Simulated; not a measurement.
# K: a trial structure relaxed

Where does this trial cell of K go when cell and atoms are let free, and does the end survive a random kick?

Method: DFT PBE, scalar-relativistic, plane waves, PAW.

## 1. The starting structure

It takes space group P3_221 (No. 154, trigonal). Conventional cell: a = 5.800 Å, b = 5.800 Å, c = 7.391 Å, α = 90.00°, β = 90.00°, γ = 120.00°. Around K (site symmetry 2) lie 2 K at 3.56 Å.

As a file:

```
K
1.0
     5.79997    0.00000    0.00000
    -2.89999    5.02292    0.00000
     0.00000    0.00000    7.39107
K
3
Direct
  0.00000 0.25573 0.33333
  0.25573 0.00000 0.66667
  0.74427 0.74427 0.00000
```

Recipe of the guess: one element on all sites of the Te type (P3_221, No. 154). The dimensions are guesses.

## 2. Probe: one point on a coarse mesh

Contents of input.yaml:

```yaml
crystal:
  lattice:
    - [5.79997386, 0.0, 0.0]
    - [-2.89998693, 5.0229247, 0.0]
    - [0.0, 0.0, 7.39107294]
  atoms:
    - { symbol: K, position: [0.0, 0.25572813, 0.33333333] }
    - { symbol: K, position: [0.25572813, 0.0, 0.66666667] }
    - { symbol: K, position: [0.74427187, 0.74427187, 0.0] }
basis:
  ecutwfc: 420
kpoints:
  mp_grid: { grid: [3, 3, 4] }
hamiltonian:
  xc: pbe
scf:
  occupations: { method: gaussian, width: 0.1 }
  lower_state_search: "off"
output:
  forces: true
  stress: true
  eigenvalues: true
```

Started as:

```sh
> dft run input.yaml --threads 1 --pin off --max-ram 2560MiB --backend cpu --events-out ev --progress --plain --runs-dir out
```

Output, cut to the lines that bear on the results:

```text
Warning: RAYON_NUM_THREADS=1 ignored (pool sized by the plan → 1); use --threads N
[...]
Pseudopotentials: kind: paw
Pseudopotential: K, paw, valence charge 9, recommended cutoff 420 eV (normal), K.paw
Functional definition: PBE
[...]
Crystal: 3 atoms, lattice volume = 215.323 Å³
Basis set: ecut = 420 eV, 4213 PW (Γ), exchange–correlation on 80×80×100 points (8 copies of the dense FFT grid, shifted against one another)
Bands: 18, of which v1, the nominal top of the filled ones, is band 14 counted from 1 (13 counted from 0)
Symmetry: 6 space group operations
Space group: P3221 (ITA 154), of the structure as read, at distance tolerance 6.0e-5 Å
k-points: 10 of 36 (time reversal used)
[...]
Free energy (F): -4612.662599 eV
[...]
E sigma→0 (E₀):  -4612.645652 eV
Entropy (-TS):   -0.033895 eV (-11.298 meV/atom)
Fermi energy:    1.978322 eV
[...]
--- Forces (eV/Å), atoms counted from 1 ---
  atom   1  K     -0.22115732     0.38305571    -0.00000000
  atom   2  K      0.44231464     0.00000000     0.00000000
  atom   3  K     -0.22115732    -0.38305571     0.00000000
[...]
--- Stress (GPa, compression-positive) ---
        0.330861      -0.000000       0.000000
       -0.000000       0.330861       0.000000
        0.000000      -0.000000       0.958197
  P = ⅓ Tr σ = 0.5400 GPa (5.400 kbar)
--- Band table (eV; the first three rows and the last of 10) ---
  k-point 0: bands = ["-30.5483", "-30.5141", "-30.5141", "-14.1556", "-14.1556", "-14.1011", "-13.9783", "-13.9783", "-13.9680", "-13.9292", "-13.9292", "-13.9147", "-0.2875", "2.4519", "2.4519", "4.4993", "4.4993", "4.5367"]
[...]
```

It took 5 s on 1 thread of Arm Neoverse N1, shared host; peak memory 0.33 GiB.

From the probe: pressure 0.5 GPa, largest force 0.44 eV/Å, gap on this mesh none (metal). A cheap, loose relaxation comes first.

## 3. Rough relaxation on the coarse mesh

Edit input.yaml of step 2 so:

```diff
@@ -22 +22,6 @@
   eigenvalues: true
+relax:
+  adjacent_minimum: "off"
+  f_tol: 0.04
+  max_steps: 70
+  cell: { stress_tol: 0.4 }
```

Started as:

```sh
> dft run input.yaml --threads 1 --pin off --max-ram 2560MiB --backend cpu --events-out ev --progress --plain --runs-dir out
```

Output:

```text
Warning: RAYON_NUM_THREADS=1 ignored (pool sized by the plan → 1); use --threads N
Engine: dft, aarch64-unknown-linux-gnu
[... 3 set-up lines as earlier in the session ...]
  parameter kappa = 0.804
  parameter beta = 0.06672455060314922
  exchange = pbe_x(kappa = kappa, mu = beta*pi^2/3)
  correlation = pbe_c(beta = beta)
Crystal: 3 atoms, lattice volume = 215.323 Å³
Basis set: ecut = 420 eV, 4213 PW (Γ), exchange–correlation on 80×80×100 points (8 copies of the dense FFT grid, shifted against one another)
Bands: 18, of which v1, the nominal top of the filled ones, is band 14 counted from 1 (13 counted from 0)
[... 2 set-up lines as earlier in the session ...]
k-points: 10 of 36 (time reversal used)
Non-local potential: K, projectors of the file, l = 0: 3, l = 1: 2, l = 2: 2
PAW form: soft (Blöchl's): semilocal exchange-correlation on the pseudo side does not see the compensation charge
PAW one-centre angular grid: K, 110 points (default); XC on 64 Gauss nodes
Initial density: superposition of atomic densities (neutral atoms: chi_scale 0, normalization atom), corrected by the library's trained network
Initial wavefunctions: pseudopotential atomic-orbital guess
Functional: x = pbe(κ = 0.804, μ = 0.2195149727645171), c = pbe(β = 0.06672455060314922)
SCF iter   1: F=—  HF=-4612.661653 eV  |F-HF|=—  |Δ(HF+E_count)|=         —  Δρ=7.51e-4  dr2=2.25e-3  ethr=1.77e-3  ⟨swp⟩=6.6  Hψ=1035  notcnv=0
preconditioner: auto → Kerker (q_TF=auto, 1.930 Å⁻¹)  [metal: Δε(μ)=0.023 eV  Ē_g=2.203 eV  σ=0.100 eV  W_gap=0.13  n_scr=22 (ndim 8)  ℏωp=4.4 eV  f_vac=0.000  D(μ)=6.84/eV (n_scr^D=52)]
SCF iter   2: F=—  HF=-4612.661893 eV  |F-HF|=—  |Δ(HF+E_count)|=   2.39e-4  Δρ=4.64e-4  dr2=1.02e-3  ethr=8.35e-6  ⟨swp⟩=2.1  Hψ=328  notcnv=0
SCF iter   3: F=—  HF=-4612.662606 eV  |F-HF|=—  |Δ(HF+E_count)|=   7.13e-4  Δρ=1.77e-4  dr2=2.14e-4  ethr=3.79e-6  ⟨swp⟩=1.9  Hψ=198  notcnv=0
SCF iter   4: F=—  HF=-4612.662635 eV  |F-HF|=—  |Δ(HF+E_count)|=   2.84e-5  Δρ=6.60e-5  dr2=2.01e-5  ethr=7.92e-7  ⟨swp⟩=2.1  Hψ=216  notcnv=0
SCF iter   5: F=—  HF=-4612.662599 eV  |F-HF|=—  |Δ(HF+E_count)|=   3.59e-5  Δρ=1.95e-5  dr2=1.91e-6  ethr=7.45e-8  ⟨swp⟩=1.9  Hψ=197  notcnv=0
SCF iter   6: F=—  HF=-4612.662599 eV  |F-HF|=—  |Δ(HF+E_count)|=   5.14e-7  Δρ=6.38e-6  dr2=1.27e-7  ethr=7.09e-9  ⟨swp⟩=2.0  Hψ=288  notcnv=0
SCF iter   7: F=-4612.662599 eV  HF=-4612.662599 eV  |F-HF|=5.78e-9  |Δ(HF+E_count)|=   5.48e-8  Δρ=1.26e-6  dr2=6.94e-9  ethr=3.70e-10  ⟨swp⟩=6.0  Hψ=699  notcnv=0
SCF 1 converged in 7 iterations: F = -4612.662599 eV  dr2 = 6.94e-9
relax step   1: F+E_penalty+E_count = -4612.66259918 eV  Δ(F+E_penalty+E_count) = +0.000e0 eV  max|allowed force component| = 4.423e-1 eV/Å  Δτ_max = 0.0000 Å  P = +0.540 GPa  Ω = 215.323 Å³  (7 SCF iters, dr2 threshold 1.00e-7 eV, accepted)
Crystal: 3 atoms, lattice volume = 214.165 Å³
Basis set: ecut = 420 eV, 4201 PW (Γ), exchange–correlation on 80×80×100 points (8 copies of the dense FFT grid, shifted against one another)
Initial density: handed on by an earlier stage of this run
Initial wavefunctions: those handed on with the density
iter 1 solved again at ethr=1.74e-6 eV; its pass at ethr=3.10e-3 eV (dr2=4.70e-4 eV) is discarded
SCF iter   1: F=—  HF=-4612.753004 eV  |F-HF|=—  |Δ(HF+E_count)|=         —  Δρ=3.05e-4  dr2=4.07e-4  ethr=1.74e-6  ⟨swp⟩=2.9  Hψ=1260  notcnv=0
preconditioner: auto → Kerker (q_TF=auto, 1.932 Å⁻¹)  [metal: Δε(μ)=0.050 eV  Ē_g=2.293 eV  σ=0.100 eV  W_gap=0.27  n_scr=22 (ndim 8)  ℏωp=4.4 eV  f_vac=0.000  D(μ)=7.17/eV (n_scr^D=52)]
SCF iter   2: F=—  HF=-4612.752977 eV  |F-HF|=—  |Δ(HF+E_count)|=   2.67e-5  Δρ=1.79e-4  dr2=2.03e-4  ethr=1.51e-6  ⟨swp⟩=1.0  Hψ=180  notcnv=0
SCF iter   3: F=—  HF=-4612.752935 eV  |F-HF|=—  |Δ(HF+E_count)|=   4.21e-5  Δρ=5.64e-5  dr2=2.71e-5  ethr=7.54e-7  ⟨swp⟩=2.0  Hψ=288  notcnv=0
SCF iter   4: F=—  HF=-4612.752936 eV  |F-HF|=—  |Δ(HF+E_count)|=   6.43e-7  Δρ=1.68e-5  dr2=9.39e-7  ethr=1.00e-7  ⟨swp⟩=2.9  Hψ=291  notcnv=0
SCF iter   5: F=-4612.752936 eV  HF=-4612.752936 eV  |F-HF|=3.43e-8  |Δ(HF+E_count)|=   3.99e-7  Δρ=4.22e-6  dr2=6.76e-8  ethr=1.11e-9  ⟨swp⟩=6.5  Hψ=866  notcnv=0
SCF 2 converged in 5 iterations: F = -4612.752936 eV  dr2 = 6.76e-8
relax step   2: F+E_penalty+E_count = -4612.75293606 eV  Δ(F+E_penalty+E_count) = -9.034e-2 eV  max|allowed force component| = 3.482e-1 eV/Å  Δτ_max = 0.0761 Å  P = +0.491 GPa  Ω = 214.165 Å³  energy of the carried Pulay correction = +3.616e-6 eV  (5 SCF iters, dr2 threshold 3.00e-7 eV, accepted)
Crystal: 3 atoms, lattice volume = 217.813 Å³
Basis set: ecut = 420 eV, 4237 PW (Γ), exchange–correlation on 80×80×100 points (8 copies of the dense FFT grid, shifted against one another)
iter 1 solved again at ethr=9.64e-6 eV; its pass at ethr=3.10e-3 eV (dr2=2.60e-3 eV) is discarded
SCF iter   1: F=—  HF=-4612.907056 eV  |F-HF|=—  |Δ(HF+E_count)|=         —  Δρ=6.86e-4  dr2=2.60e-3  ethr=9.64e-6  ⟨swp⟩=2.1  Hψ=1250  notcnv=0
preconditioner: auto → Kerker (q_TF=auto, 1.927 Å⁻¹)  [metal: Δε(μ)=0.019 eV  Ē_g=2.231 eV  σ=0.100 eV  W_gap=0.11  n_scr=22 (ndim 8)  ℏωp=4.4 eV  f_vac=0.000  D(μ)=7.58/eV (n_scr^D=54)]
SCF iter   2: F=—  HF=-4612.906964 eV  |F-HF|=—  |Δ(HF+E_count)|=   9.20e-5  Δρ=4.25e-4  dr2=1.33e-3  ethr=9.63e-6  ⟨swp⟩=1.0  Hψ=180  notcnv=0
SCF iter   3: F=—  HF=-4612.906976 eV  |F-HF|=—  |Δ(HF+E_count)|=   1.11e-5  Δρ=1.47e-4  dr2=1.87e-4  ethr=4.94e-6  ⟨swp⟩=2.0  Hψ=288  notcnv=0
SCF iter   4: F=—  HF=-4612.906940 eV  |F-HF|=—  |Δ(HF+E_count)|=   3.59e-5  Δρ=4.67e-5  dr2=5.93e-6  ethr=6.93e-7  ⟨swp⟩=2.0  Hψ=270  notcnv=0
SCF iter   5: F=—  HF=-4612.906943 eV  |F-HF|=—  |Δ(HF+E_count)|=   3.47e-6  Δρ=1.06e-5  dr2=4.71e-7  ethr=2.20e-8  ⟨swp⟩=2.9  Hψ=317  notcnv=0
SCF iter   6: F=-4612.906943 eV  HF=-4612.906943 eV  |F-HF|=1.40e-8  |Δ(HF+E_count)|=   2.78e-7  Δρ=3.52e-6  dr2=6.16e-8  ethr=1.11e-9  ⟨swp⟩=6.2  Hψ=856  notcnv=0
SCF 3 converged in 6 iterations: F = -4612.906943 eV  dr2 = 6.16e-8
relax step   3: F+E_penalty+E_count = -4612.90694347 eV  Δ(F+E_penalty+E_count) = -1.540e-1 eV  max|allowed force component| = 1.366e-1 eV/Å  Δτ_max = 0.1949 Å  P = +0.318 GPa  Ω = 217.813 Å³  energy of the carried Pulay correction = -7.709e-6 eV  (6 SCF iters, dr2 threshold 3.00e-7 eV, accepted)
[... from here on, the SCF cycles and remarks between the steps are left out ...]
relax step   4: F+E_penalty+E_count = -4612.97205824 eV  Δ(F+E_penalty+E_count) = -6.511e-2 eV  max|allowed force component| = 5.307e-2 eV/Å  Δτ_max = 0.0908 Å  P = +0.107 GPa  Ω = 229.702 Å³  energy of the carried Pulay correction = -4.333e-5 eV  (5 SCF iters, dr2 threshold 3.00e-7 eV, accepted)
relax step   5: F+E_penalty+E_count = -4613.02424897 eV  Δ(F+E_penalty+E_count) = -5.219e-2 eV  max|allowed force component| = 1.162e-2 eV/Å  Δτ_max = 0.0645 Å  P = -0.011 GPa  Ω = 236.756 Å³  energy of the carried Pulay correction = -6.359e-5 eV  (5 SCF iters, dr2 threshold 3.00e-7 eV, accepted)
relax step   6: F+E_penalty+E_count = -4613.08421548 eV  Δ(F+E_penalty+E_count) = -5.997e-2 eV  max|allowed force component| = 8.590e-3 eV/Å  Δτ_max = 0.0453 Å  P = -0.088 GPa  Ω = 239.606 Å³  energy of the carried Pulay correction = -7.159e-5 eV  (5 SCF iters, dr2 threshold 3.00e-7 eV, accepted)
relax step   7: F+E_penalty+E_count = -4613.15004079 eV  Δ(F+E_penalty+E_count) = -6.583e-2 eV  max|allowed force component| = 1.966e-2 eV/Å  Δτ_max = 0.0380 Å  P = -0.166 GPa  Ω = 240.700 Å³  energy of the carried Pulay correction = -7.464e-5 eV  (5 SCF iters, dr2 threshold 3.00e-7 eV, accepted)
relax step   8: F+E_penalty+E_count = -4613.21758090 eV  Δ(F+E_penalty+E_count) = -6.754e-2 eV  max|allowed force component| = 2.384e-2 eV/Å  Δτ_max = 0.0278 Å  P = -0.219 GPa  Ω = 236.283 Å³  energy of the carried Pulay correction = -6.225e-5 eV  (4 SCF iters, dr2 threshold 3.00e-7 eV, accepted)
relax step   9: F+E_penalty+E_count = -4613.29433034 eV  Δ(F+E_penalty+E_count) = -7.675e-2 eV  max|allowed force component| = 1.731e-2 eV/Å  Δτ_max = 0.0112 Å  P = -0.231 GPa  Ω = 224.537 Å³  energy of the carried Pulay correction = -2.809e-5 eV  (4 SCF iters, dr2 threshold 3.00e-7 eV, accepted)
relax step  10: F+E_penalty+E_count = -4613.35406627 eV  Δ(F+E_penalty+E_count) = -5.974e-2 eV  max|allowed force component| = 1.386e-2 eV/Å  Δτ_max = 0.0008 Å  P = -0.151 GPa  Ω = 207.399 Å³  energy of the carried Pulay correction = +2.514e-5 eV  (5 SCF iters, dr2 threshold 3.00e-7 eV, accepted)
relax step  11: F+E_penalty+E_count = -4613.34724722 eV  Δ(F+E_penalty+E_count) = +6.819e-3 eV  max|allowed force component| = 9.694e-3 eV/Å  Δτ_max = 0.0231 Å  P = +0.407 GPa  Ω = 188.048 Å³  energy of the carried Pulay correction = +9.069e-5 eV  (7 SCF iters, rejected (line search))
relax step  12: F+E_penalty+E_count = -4613.36055249 eV  Δ(F+E_penalty+E_count) = -6.486e-3 eV  max|allowed force component| = 5.986e-3 eV/Å  Δτ_max = 0.0430 Å  P = -0.025 GPa  Ω = 199.755 Å³  energy of the carried Pulay correction = +5.030e-5 eV  (7 SCF iters, accepted)
relax step  13: F+E_penalty+E_count = -4613.43810613 eV  Δ(F+E_penalty+E_count) = -7.755e-2 eV  max|allowed force component| = 6.003e-3 eV/Å  Δτ_max = 0.0000 Å  P = +0.412 GPa  Ω = 199.755 Å³  stress off target by 1.19e0 GPa  SCF on the basis re-selected at this cell (its energy is not comparable with the rows above)  (5 SCF iters)
relax step  14: F+E_penalty+E_count = -4613.46290362 eV  Δ(F+E_penalty+E_count) = -2.480e-2 eV  max|allowed force component| = 5.688e-3 eV/Å  Δτ_max = 0.0017 Å  P = +0.354 GPa  Ω = 201.668 Å³  energy of the carried Pulay correction = -6.813e-6 eV  (4 SCF iters, dr2 threshold 3.00e-7 eV, accepted)
relax step  15: F+E_penalty+E_count = -4613.49258214 eV  Δ(F+E_penalty+E_count) = -2.968e-2 eV  max|allowed force component| = 5.916e-3 eV/Å  Δτ_max = 0.0076 Å  P = +0.251 GPa  Ω = 205.552 Å³  energy of the carried Pulay correction = -2.023e-5 eV  (4 SCF iters, dr2 threshold 3.00e-7 eV, accepted)
relax step  16: F+E_penalty+E_count = -4613.51786196 eV  Δ(F+E_penalty+E_count) = -2.528e-2 eV  max|allowed force component| = 3.990e-3 eV/Å  Δτ_max = 0.0081 Å  P = +0.140 GPa  Ω = 210.240 Å³  energy of the carried Pulay correction = -3.618e-5 eV  (4 SCF iters, dr2 threshold 3.00e-7 eV, accepted)
relax step  17: F+E_penalty+E_count = -4613.52860754 eV  Δ(F+E_penalty+E_count) = -1.075e-2 eV  max|allowed force component| = 2.000e-3 eV/Å  Δτ_max = 0.0139 Å  P = +0.039 GPa  Ω = 215.130 Å³  energy of the carried Pulay correction = -5.242e-5 eV  (4 SCF iters, dr2 threshold 3.00e-7 eV, accepted)
Basis set: ecut = 420 eV, 4171 PW (Γ), exchange–correlation on 64×64×160 points (8 copies of the dense FFT grid, shifted against one another)
iter 1 solved again at ethr=3.57e-9 eV; its pass at ethr=3.10e-3 eV (dr2=9.63e-7 eV) is discarded
SCF iter   1: F=—  HF=-4613.528926 eV  |F-HF|=—  |Δ(HF+E_count)|=         —  Δρ=3.03e-5  dr2=3.20e-7  ethr=3.57e-9  ⟨swp⟩=4.0  Hψ=1649  notcnv=0
preconditioner: auto → Resta (q_TF=auto, 1.930 Å⁻¹)  ε∞=4.4  [insulator: Δε(μ)=0.325 eV  Ē_g=2.378 eV  σ=0.100 eV  W_gap=0.90  n_scr=36 (ndim 8)  ℏωp=4.4 eV  f_vac=0.000  D(μ)=1.44/eV (n_scr^D=2)  ε∞_Penn≈4.4]
SCF iter   2: F=—  HF=-4613.528925 eV  |F-HF|=—  |Δ(HF+E_count)|=   1.55e-7  Δρ=1.53e-5  dr2=8.57e-8  ethr=1.18e-9  ⟨swp⟩=2.0  Hψ=285  notcnv=0
SCF iter   3: F=—  HF=-4613.528926 eV  |F-HF|=—  |Δ(HF+E_count)|=   8.81e-7  Δρ=9.27e-7  dr2=2.52e-9  ethr=3.17e-10  ⟨swp⟩=2.5  Hψ=311  notcnv=0
SCF iter   4: F=-4613.528926 eV  HF=-4613.528926 eV  |F-HF|=2.82e-10  |Δ(HF+E_count)|=   1.96e-9  Δρ=2.97e-7  dr2=3.28e-10  ethr=7.11e-12  ⟨swp⟩=5.8  Hψ=669  notcnv=0
SCF 18 converged in 4 iterations: F = -4613.528926 eV  dr2 = 3.28e-10
relax step  18: F+E_penalty+E_count = -4613.52892632 eV  Δ(F+E_penalty+E_count) = -3.188e-4 eV  max|allowed force component| = 2.005e-3 eV/Å  Δτ_max = 0.0000 Å  P = +0.042 GPa  Ω = 215.130 Å³  stress off target by 9.76e-2 GPa  SCF on the basis re-selected at this cell (its energy is not comparable with the rows above)  (4 SCF iters)
basis re-selected at this cell: Δ(F+E_penalty+E_count) = -3.188e-4 eV, ΔP = +0.004 GPa vs the last step (what re-selecting the basis moved, of the pressure what is left beyond the Pulay correction that the steps carried, after the strain that the cell walked since its last selection, with what the two solves' SCF thresholds leave and, on support functions, any second-order correction that the steps lacked; it is no measure of the basis error at this ecutwfc). The dense FFT grid was sized anew with the basis: this SCF ran on 32×32×80 points, the steps before it on 32×32×72, so part of this shift can come from that change (see relax.cell in the input reference). This SCF's stress stands 9.76e-2 GPa from its target on what of the cell is left free (relax.cell.stress_tol is 4.00e-1 GPa) and its largest allowed force component is 2.00e-3 eV/Å (relax.f_tol is 4.00e-2 eV/Å): within both
SCF converged after 4 iterations
Free energy (F): -4613.528926 eV
Harris-Foulkes:  -4613.528926 eV  (|F-HF|=2.82e-10)
Internal energy: -4613.521711 eV  (E = F + TS)
E sigma→0 (E₀):  -4613.525319 eV
Entropy (-TS):   -0.007215 eV (-2.405 meV/atom)
Fermi energy:    1.853001 eV
--- Per-component energies (eV) ---
  E_band       = -425.590449
  E_kinetic    = 756.576246
  E_local      = -2246.540809  (includes V_loc(G=0)·N_el)
  E_nonlocal   = 38.921944
  E_hartree    = 800.742997
  E_xc         = -401.407398
  E_vxc        = -489.296982  (∫ρ·V_xc dr)
  E_paw        = -2345.578840  (= ΣΔE_a)
  E_vpaw       = -86.736960  (= ΣTr[D̂ρ^β])
  E_aug_tail   = -0.000010  (compensation charges beyond the density's cutoff)
  E_ewald      = -1216.235841
  E_smearing   = -0.007215  (= −TS)
  E_closure    = -0.000000  (closes the sum)
  Σ components = -4613.528926   (vs F -4613.528926, Δ=0.00e0)
--- Forces (eV/Å), atoms counted from 1 ---
  atom   1  K      0.00100230    -0.00173604    -0.00000000
  atom   2  K     -0.00200461     0.00000000    -0.00000000
  atom   3  K      0.00100230     0.00173604     0.00000000
  max |Σ_I F_I| component: 4.52e-21 eV/Å
--- Stress (GPa, compression-positive) ---
        0.014479       0.000000       0.000000
        0.000000       0.014479      -0.000000
        0.000000      -0.000000       0.097616
  P = ⅓ Tr σ = 0.0422 GPa (0.422 kbar)
--- Band table (eV; the first three rows and the last of 10) ---
  k-point 0: bands = ["-30.2464", "-30.2429", "-30.2429", "-13.7528", "-13.7528", "-13.7047", "-13.7043", "-13.7043", "-13.7040", "-13.6959", "-13.6959", "-13.6952", "-0.3276", "0.9652", "0.9652", "3.9459", "3.9459", "5.9837"]
  k-point 1: bands = ["-30.2461", "-30.2441", "-30.2421", "-13.7667", "-13.7338", "-13.7064", "-13.7064", "-13.7015", "-13.7015", "-13.7004", "-13.6966", "-13.6966", "-0.2419", "0.4198", "1.6196", "3.1613", "4.7032", "5.8716"]
  k-point 2: bands = ["-30.2452", "-30.2452", "-30.2418", "-13.7717", "-13.7146", "-13.7146", "-13.7071", "-13.7071", "-13.6988", "-13.6987", "-13.6987", "-13.6986", "0.0111", "0.0111", "2.2486", "2.4883", "5.3937", "5.3937"]
  k-point 9: bands = ["-30.2413", "-30.2412", "-30.2412", "-13.7526", "-13.7526", "-13.7526", "-13.7318", "-13.7318", "-13.7317", "-13.7168", "-13.7168", "-13.7157", "2.8333", "2.8333", "2.8342", "3.0145", "3.0145", "3.0212"]
--- Relaxed structure (16 steps of the walk, 15 accepted, 2 SCFs on fresh bases) ---
  F+E_penalty+E_count = -4613.52892632 eV   max|allowed force component| = 2.005e-3 eV/Å   (the final SCF, on the basis selected at the relaxed cell)
  cell:  # Å, volume = 215.1296 Å³
    - [4.693901603287274, 0.0, 0.0]
    - [-2.346950801643637, 4.065038031311285, 1.7484874883531885e-33]
    - [0.0, 2.572843378657728e-33, 11.274610509016345]
  atoms:
    - { symbol: K, position: [-1.0548664648974146e-34, 0.3369637338689913, 0.3333333333333333] }
    - { symbol: K, position: [0.3369637338689913, 4.676766717418419e-19, 0.6666666666666666] }
    - { symbol: K, position: [0.6630362661310085, 0.6630362661310085, -1.932599033567649e-34] }
```

Run time: 1.7 min. Hardware: 1 thread of Arm Neoverse N1, shared host; peak memory 0.36 GiB.

The steps of the relaxation:

| step | E - E(step 1) (eV/cell) | largest force component (eV/Å) | pressure (GPa) | volume (Å³) |
| --- | --- | --- | --- | --- |
| 1 | 0.0000 | 0.4423 | 0.54 | 215.32 |
| 2 | -0.0903 | 0.3482 | 0.49 | 214.16 |
| 3 | -0.2443 | 0.1366 | 0.32 | 217.81 |
| 4 | -0.3095 | 0.0531 | 0.11 | 229.70 |
| 5 | -0.3616 | 0.0116 | -0.01 | 236.76 |
| 6 | -0.4216 | 0.0086 | -0.09 | 239.61 |
| 7 | -0.4874 | 0.0197 | -0.17 | 240.70 |
| 8 | -0.5550 | 0.0238 | -0.22 | 236.28 |
| 9 | -0.6317 | 0.0173 | -0.23 | 224.54 |
| 10 | -0.6915 | 0.0139 | -0.15 | 207.40 |
| 11 | -0.6846 | 0.0097 | 0.41 | 188.05 |
| 12 | -0.6980 | 0.0060 | -0.02 | 199.75 |
| 13 | -0.7755 | 0.0060 | 0.41 | 199.75 |
| 14 | -0.8003 | 0.0057 | 0.35 | 201.67 |
| 15 | -0.8300 | 0.0059 | 0.25 | 205.55 |
| 16 | -0.8553 | 0.0040 | 0.14 | 210.24 |
| 17 | -0.8660 | 0.0020 | 0.04 | 215.13 |
| 18 | -0.8663 | 0.0020 | 0.04 | 215.13 |

Step 1 is the start. Steps 13, 18 each repeat the geometry before them on a plane-wave basis chosen anew, so the energy can jump there without any move. Step 11 was tried and not accepted.

|  | before | after | change |
| --- | --- | --- | --- |
| a (Å) | 5.800 | 4.694 | -19.1 % |
| b (Å) | 5.800 | 4.694 | -19.1 % |
| c (Å) | 7.391 | 11.275 | +52.5 % |
| volume (Å³/atom) | 71.77 | 71.71 | -0.1 % |
| shortest distance (Å) | 3.559 | 4.625 | +29.9 % |
| space group (0.01 Å) | P3_221 | P3_221 | same |

Forces and stress were held to the start's 6 operations: a distortion of lower symmetry was not tested.

(Continued in part 2 of 3.)
